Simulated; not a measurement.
# NaCNO: one cell under several functionals, part 2 of 2

Aim: hold the geometry of NaCNO and change the functional (LDA, PBEsol, PBE), with LAPW and PAW, to see how pressure and electronic structure move.

Several functionals; a Materials Project cell.

### Step 6. PBE, LAPW

File input.yaml:

```yaml
crystal:
  lattice:
    - [1.8362941924, 1.0601849463, 5.064873833]
    - [-1.8362941924, 1.0601849463, 5.064873833]
    - [0.0, -2.1203698926, 5.064873833]
  atoms:
    - { symbol: Na, position: [0.50524, 0.50524, 0.50524] }
    - { symbol: C, position: [0.000782, 0.000782, 0.000782] }
    - { symbol: "N", position: [0.922202, 0.922202, 0.922202] }
    - { symbol: O, position: [0.081775, 0.081775, 0.081775] }
kpoints:
  mp_grid: { grid: [8, 8, 8] }
  band_path:
    path:
      - [0.0, 0.0, 0.0]
      - [-0.5, -0.5, -0.5]
      - [-0.5, -0.1958768811, -0.8041231189]
      - [-0.1958768811, 0.1958768811, -0.5]
      - [0.0, 0.0, -0.5]
      - [0.0, 0.0, 0.0]
      - [0.0, 0.3479384405, -0.3479384405]
      - [-0.3479384405, 0.0, -0.6520615595]
      - [-0.5, 0.0, -0.5]
    npoints: 5
scf:
  occupations: { method: fermi_dirac, width: 0.01 }
hamiltonian:
  xc: pbe
  pseudopotentials: { kind: all_electron, lapw: { basis_error: 0.001 } }
output:
  forces: true
  stress: true
  eigenvalues: true
```

The run is started by

```sh
> dft run input.yaml --threads 1 --pin off --max-ram 4096MiB --backend cpu --events-out ev --progress --plain --runs-dir out
```

The program printed, shortened:

```text
[...]
Pseudopotentials: kind: all_electron
Pseudopotential: Na, LAPW, valence charge 11, Koelling and Harmon's equation, gaussian nucleus
Pseudopotential: C, LAPW, valence charge 6, Koelling and Harmon's equation, gaussian nucleus
Pseudopotential: N, LAPW, valence charge 7, Koelling and Harmon's equation, gaussian nucleus
Pseudopotential: O, LAPW, valence charge 8, Koelling and Harmon's equation, gaussian nucleus
Functional definition: PBE
[...]
Crystal: 4 atoms, lattice volume = 59.162 Å³
Basis set: ecut = 788.1227008496529 eV, 2999 PW (Γ), FFT grids on a1−a3, a2−a3, a3, exchange–correlation at level 2
Bands: 20, of which v1, the nominal top of the filled ones, is band 16 counted from 1 (15 counted from 0)
Symmetry: 6 space group operations
Space group: R3m (ITA 160), of the structure as read, at distance tolerance 3.9e-5 Å
k-points: 65 of 512 (time reversal used)
[...]
the basis was enlarged: its passes take 87.4 KiB over the memory plan, 1 of 1 planned eigensolver slots
[...]
SCF iter   9: F=-8996.802120 eV  HF=-8996.802120 eV  |F-HF|=1.35e-9  |Δ(HF+E_count)|=   7.25e-7  Δρ=6.04e-6  dr2=2.28e-8  ethr=1.01e-9  ⟨swp⟩=3.0  Hψ=3700  notcnv=0
[...]
NSCF: frozen V_eff on 41 k-points
SCF converged after 9 iterations
Free energy (F): -8996.802120 eV
[...]
E sigma→0 (E₀):  -8996.802120 eV
Fermi energy:    3.060804 eV
[...]
--- Forces (eV/Å), atoms counted from 1 ---
  atom   1  Na     0.00000000    -0.00000000     0.03051867
  atom   2  C      0.00000000    -0.00000000     0.11100646
  atom   3  N      0.00000000     0.00000000     0.23068452
  atom   4  O      0.00000000    -0.00000000    -0.37206293
[...]
--- Stress (GPa, compression-positive) ---
        0.246359       0.000000       0.000000
        0.000000       0.246359       0.000000
        0.000000       0.000000      -1.904523
  P = ⅓ Tr σ = -0.4706 GPa (-4.706 kbar)
--- Band table (eV; the first three rows and the last of 65) ---
[... band rows left out ...]
[...]
```

It took 3.1 min on 1 thread of Arm Neoverse V1, shared host; peak memory 2.8 GiB.

In short: pressure -0.47 GPa; gap 4.44 eV, indirect from T to Γ; largest force 0.372 eV/Å.

### Step 7. PBE, PAW

input.yaml, as its differences from that of step 6:

```diff
@@ -28,3 +28,3 @@
   xc: pbe
-  pseudopotentials: { kind: all_electron, lapw: { basis_error: 0.001 } }
+  pseudopotentials: { kind: paw }
 output:
@@ -33 +33,2 @@
   eigenvalues: true
+  efg: { contact_densities: true }
```

The run is started by

```sh
> dft run input.yaml --threads 1 --pin off --max-ram 4096MiB --backend cpu --events-out ev --progress --plain --runs-dir out
```

The program printed:

```text
basis.fft_grid_basis auto: the FFT boxes are laid along the combinations [[1, 0, -1], [0, 1, -1], [0, 0, 1]] of the cell's own vectors, 3.673, 3.673 and 5.491 Å long. The dense box has 25×25×40 points. Along the cell's own vectors, as sized, it would have 40×40×40, 2.56 times as many. Of the 6 symmetry operations that the crystal satisfies within crystal.symmetry.tolerance (time reversal apart; of a slab, those that keep its plane) the dense box along the cell's own vectors carries 6, and the one as laid loses 4 of those. basis.fft_grid_basis: typed keeps the cell's own vectors: state it where this run's energies or levels are differenced outside the engine with another run's, or held beside a run that keeps those vectors.
Engine: dft
[... 6 set-up lines as earlier in the session ...]
  parameter kappa = 0.804
  parameter beta = 0.06672455060314922
  exchange = pbe_x(kappa = kappa, mu = beta*pi^2/3)
  correlation = pbe_c(beta = beta)
Crystal: 4 atoms, lattice volume = 59.162 Å³
Basis set: ecut = 420 eV, 1163 PW (Γ), FFT grids on a1−a3, a2−a3, a3, exchange–correlation on 50×50×80 points (8 copies of the dense FFT grid, shifted against one another)
Bands: 16, of which v1, the nominal top of the filled ones, is band 12 counted from 1 (11 counted from 0)
[... 2 set-up lines as earlier in the session ...]
k-points: 65 of 512 (time reversal used)
Non-local potential: Na, projectors of the file, l = 0: 3, l = 1: 2, l = 2: 1
Non-local potential: C, projectors of the file, l = 0: 2, l = 1: 2, l = 2: 1
Non-local potential: N, projectors of the file, l = 0: 2, l = 1: 2, l = 2: 1
Non-local potential: O, projectors of the file, l = 0: 2, l = 1: 2, l = 2: 1
PAW form: soft (Blöchl's): semilocal exchange-correlation on the pseudo side does not see the compensation charge
PAW one-centre angular grid: Na, 110 points (default); XC on 64 Gauss nodes
PAW one-centre angular grid: C, 110 points (default); XC on 64 Gauss nodes
PAW one-centre angular grid: N, 110 points (default); XC on 64 Gauss nodes
PAW one-centre angular grid: O, 110 points (default); XC on 64 Gauss nodes
Initial density: superposition of atomic densities (neutral atoms: chi_scale 0, normalization atom), corrected by the library's trained network
Initial wavefunctions: pseudopotential atomic-orbital guess
Functional: x = pbe(κ = 0.804, μ = 0.2195149727645171), c = pbe(β = 0.06672455060314922)
SCF iter   1: F=—  HF=-2690.131986 eV  |F-HF|=—  |Δ(HF+E_count)|=         —  Δρ=1.44e-3  dr2=9.02e-4  ethr=1.77e-3  ⟨swp⟩=6.2  Hψ=5313  notcnv=0
preconditioner: auto → none  [insulator: Δε(μ)=4.428 eV  Ē_g=18.584 eV  σ=0.010 eV  W_gap=1.00  n_scr=14 (ndim 8)  ℏωp=22.6 eV  f_vac=0.169  D(μ)=0.00/eV (n_scr^D=0)  ε∞_Penn≈2.5]
SCF iter   2: F=—  HF=-2690.133678 eV  |F-HF|=—  |Δ(HF+E_count)|=   1.69e-3  Δρ=6.77e-4  dr2=1.19e-4  ethr=3.76e-6  ⟨swp⟩=2.1  Hψ=2570  notcnv=0
SCF iter   3: F=—  HF=-2690.134209 eV  |F-HF|=—  |Δ(HF+E_count)|=   5.31e-4  Δρ=3.27e-4  dr2=3.93e-5  ethr=4.97e-7  ⟨swp⟩=2.0  Hψ=1820  notcnv=0
SCF iter   4: F=—  HF=-2690.134390 eV  |F-HF|=—  |Δ(HF+E_count)|=   1.81e-4  Δρ=1.48e-4  dr2=1.20e-5  ethr=1.64e-7  ⟨swp⟩=2.0  Hψ=1799  notcnv=0
SCF iter   5: F=—  HF=-2690.134411 eV  |F-HF|=—  |Δ(HF+E_count)|=   2.08e-5  Δρ=5.34e-5  dr2=1.48e-6  ethr=5.00e-8  ⟨swp⟩=2.0  Hψ=1495  notcnv=0
SCF iter   6: F=—  HF=-2690.134411 eV  |F-HF|=—  |Δ(HF+E_count)|=   2.90e-7  Δρ=2.30e-5  dr2=1.93e-7  ethr=6.18e-9  ⟨swp⟩=2.0  Hψ=1418  notcnv=0
SCF iter   7: F=-2690.134412 eV  HF=-2690.134412 eV  |F-HF|=1.79e-8  |Δ(HF+E_count)|=   2.61e-7  Δρ=6.86e-6  dr2=1.54e-8  ethr=4.17e-10  ⟨swp⟩=5.0  Hψ=4524  notcnv=0
SCF 1 converged in 7 iterations: F = -2690.134412 eV  dr2 = 1.54e-8
NSCF: frozen V_eff on 41 k-points
SCF converged after 7 iterations
Free energy (F): -2690.134412 eV
Harris-Foulkes:  -2690.134412 eV  (|F-HF|=1.79e-8)
Internal energy: -2690.134412 eV  (E = F + TS)
E sigma→0 (E₀):  -2690.134412 eV
Fermi energy:    3.093132 eV
--- Per-component energies (eV) ---
  E_band       = -313.539327
  E_kinetic    = 513.951162
  E_local      = -2263.329739  (includes V_loc(G=0)·N_el)
  E_nonlocal   = 238.146266
  E_hartree    = 788.215937
  E_xc         = -218.712649
  E_vxc        = -276.837596  (∫ρ·V_xc dr)
  E_paw        = -648.236896  (= ΣΔE_a)
  E_vpaw       = -101.904611  (= ΣTr[D̂ρ^β])
  E_aug_tail   = 0.002471  (compensation charges beyond the density's cutoff)
  E_ewald      = -1100.170963
  E_smearing   = -0.000000  (= −TS)
  E_closure    = -0.000000  (closes the sum)
  Σ components = -2690.134412   (vs F -2690.134412, Δ=0.00e0)
--- Forces (eV/Å), atoms counted from 1 ---
  atom   1  Na     0.00000000    -0.00000000     0.03123933
  atom   2  C      0.00000000    -0.00000000     0.10624613
  atom   3  N      0.00000000    -0.00000000     0.19198478
  atom   4  O      0.00000000     0.00000000    -0.32943959
  max |Σ_I F_I| component: 3.07e-5 eV/Å
--- Stress (GPa, compression-positive) ---
        0.240760       0.000000       0.000000
        0.000000       0.240760       0.000000
        0.000000       0.000000      -1.648612
  P = ⅓ Tr σ = -0.3890 GPa (-3.890 kbar)
--- PAW observables at the nuclei: V_zz in 10²¹ V/m², potentials from the cell's mean, atoms counted from 1 ---
  atom   1  Na V_zz =    +0.384016   η = 0.0000   by run symmetry: allowed
            electrostatic potential = -974.704636 V   contact ρ = 5904.099049 e/Å³
  atom   2  C  V_zz =    -2.496788   η = 0.0000   by run symmetry: allowed
            electrostatic potential = -407.408198 V   contact ρ = 869.138714 e/Å³
  atom   3  N  V_zz =    -0.913033   η = 0.0000   by run symmetry: allowed
            electrostatic potential = -509.001518 V   contact ρ = 1416.000314 e/Å³
  atom   4  O  V_zz =   +11.501321   η = 0.0000   by run symmetry: allowed
            electrostatic potential = -615.395383 V   contact ρ = 2157.033339 e/Å³
--- Band table (eV; the first three rows and the last of 65) ---
  k-point 0: bands = ["-48.1461", "-20.1344", "-20.0428", "-20.0428", "-19.5862", "-14.8845", "-5.8196", "-3.0069", "-3.0069", "-2.2315", "0.7036", "0.7036", "5.3094", "8.7714", "8.7714", "10.5788"]
  k-point 1: bands = ["-48.1458", "-20.1312", "-20.0549", "-20.0442", "-19.5709", "-14.8708", "-5.7774", "-3.1745", "-3.0345", "-2.2155", "0.5786", "0.6739", "5.7030", "8.4312", "8.7456", "10.8282"]
  k-point 2: bands = ["-48.1452", "-20.1289", "-20.0755", "-20.0474", "-19.5368", "-14.8375", "-5.6734", "-3.5429", "-3.1018", "-2.1877", "0.3096", "0.6032", "6.6887", "7.8073", "8.6862", "11.4285"]
  k-point 64: bands = ["-48.1461", "-20.1632", "-20.0428", "-20.0428", "-19.5441", "-14.9256", "-5.4963", "-3.0584", "-3.0584", "-2.7330", "0.8664", "0.8664", "6.0755", "8.4431", "8.4431", "8.9148"]
```

Run time: 9.6 s. Hardware: 1 thread of Arm Neoverse V1, shared host; peak memory 0.39 GiB.

Read from it: pressure -0.39 GPa; gap 4.44 eV, indirect from T to Γ; largest force 0.329 eV/Å; Vzz Na1 0.38 (η = 0.00), C2 -2.50 (η = 0.00), N3 -0.91 (η = 0.00), O4 11.50 (η = 0.00) (10²¹ V/m²).

### Step 8. Comparison

```
         run  pressure (GPa)  gap (eV)  largest force (eV/Å)  Vzz Na1 (10²¹ V/m²)  Vzz C2 (10²¹ V/m²)  Vzz N3 (10²¹ V/m²)  SCF cycles, all passes     time
   LDA, LAPW           -4.97      4.12                 0.944                    –                   –                   –                       9  3.1 min
    LDA, PAW           -5.02      4.12                 0.976                 0.39               -2.56               -1.21                       8    9.5 s
PBEsol, LAPW           -1.88      4.36                 0.588                    –                   –                   –                       9  3.2 min
 PBEsol, PAW           -1.84      4.36                 0.570                 0.37               -2.52               -1.02                       7    9.7 s
   PBE, LAPW           -0.47      4.44                 0.372                    –                   –                   –                       9  3.1 min
    PBE, PAW           -0.39      4.44                 0.329                 0.38               -2.50               -0.91                       7    9.6 s
```

Highest filled and lowest empty level at the labelled points (eV from each run's valence-band top):

| point | LDA top | LDA bottom | PBEsol top | PBEsol bottom | PBE top | PBE bottom |
| --- | --- | --- | --- | --- | --- | --- |
| Γ | -0.17 | 4.12 | -0.17 | 4.36 | -0.16 | 4.44 |
| T | 0.00 | 4.82 | 0.00 | 5.10 | 0.00 | 5.21 |
| H2 | -0.57 | 6.63 | -0.56 | 6.73 | -0.55 | 6.77 |
| H0 | -0.57 | 6.63 | -0.56 | 6.73 | -0.55 | 6.77 |
| L | -0.37 | 5.99 | -0.36 | 6.12 | -0.36 | 6.16 |
| Γ | -0.17 | 4.12 | -0.17 | 4.36 | -0.16 | 4.44 |
| S0 | -0.60 | 6.54 | -0.59 | 6.64 | -0.58 | 6.68 |
| S2 | -0.60 | 6.54 | -0.59 | 6.64 | -0.58 | 6.68 |
| F | -0.19 | 6.52 | -0.18 | 6.63 | -0.18 | 6.66 |

### Step 9. What came out

This closing draws on all 2 parts.

| quantity | value |
| --- | --- |
| pressure, LDA (LAPW) | -4.97 GPa |
| pressure, PBEsol (LAPW) | -1.88 GPa |
| pressure, PBE (LAPW) | -0.47 GPa |
| gap, LDA | 4.12 eV |
| gap, PBEsol | 4.36 eV |
| gap, PBE | 4.44 eV |

What this shows: At the same cell the pressure rises in the order LDA (-5.0 GPa) < PBEsol (-1.9 GPa) < PBE (-0.5 GPa) (LAPW): the lower it is, the smaller the cell that the functional wants. Gaps: LDA 4.12, PBEsol 4.36, PBE 4.44 eV. These are Kohn-Sham gaps; semilocal ones mostly lie below the measured gap. Over the pairs set side by side here (LDA, PBEsol, PBE), PAW stays within 0.08 GPa of LAPW.
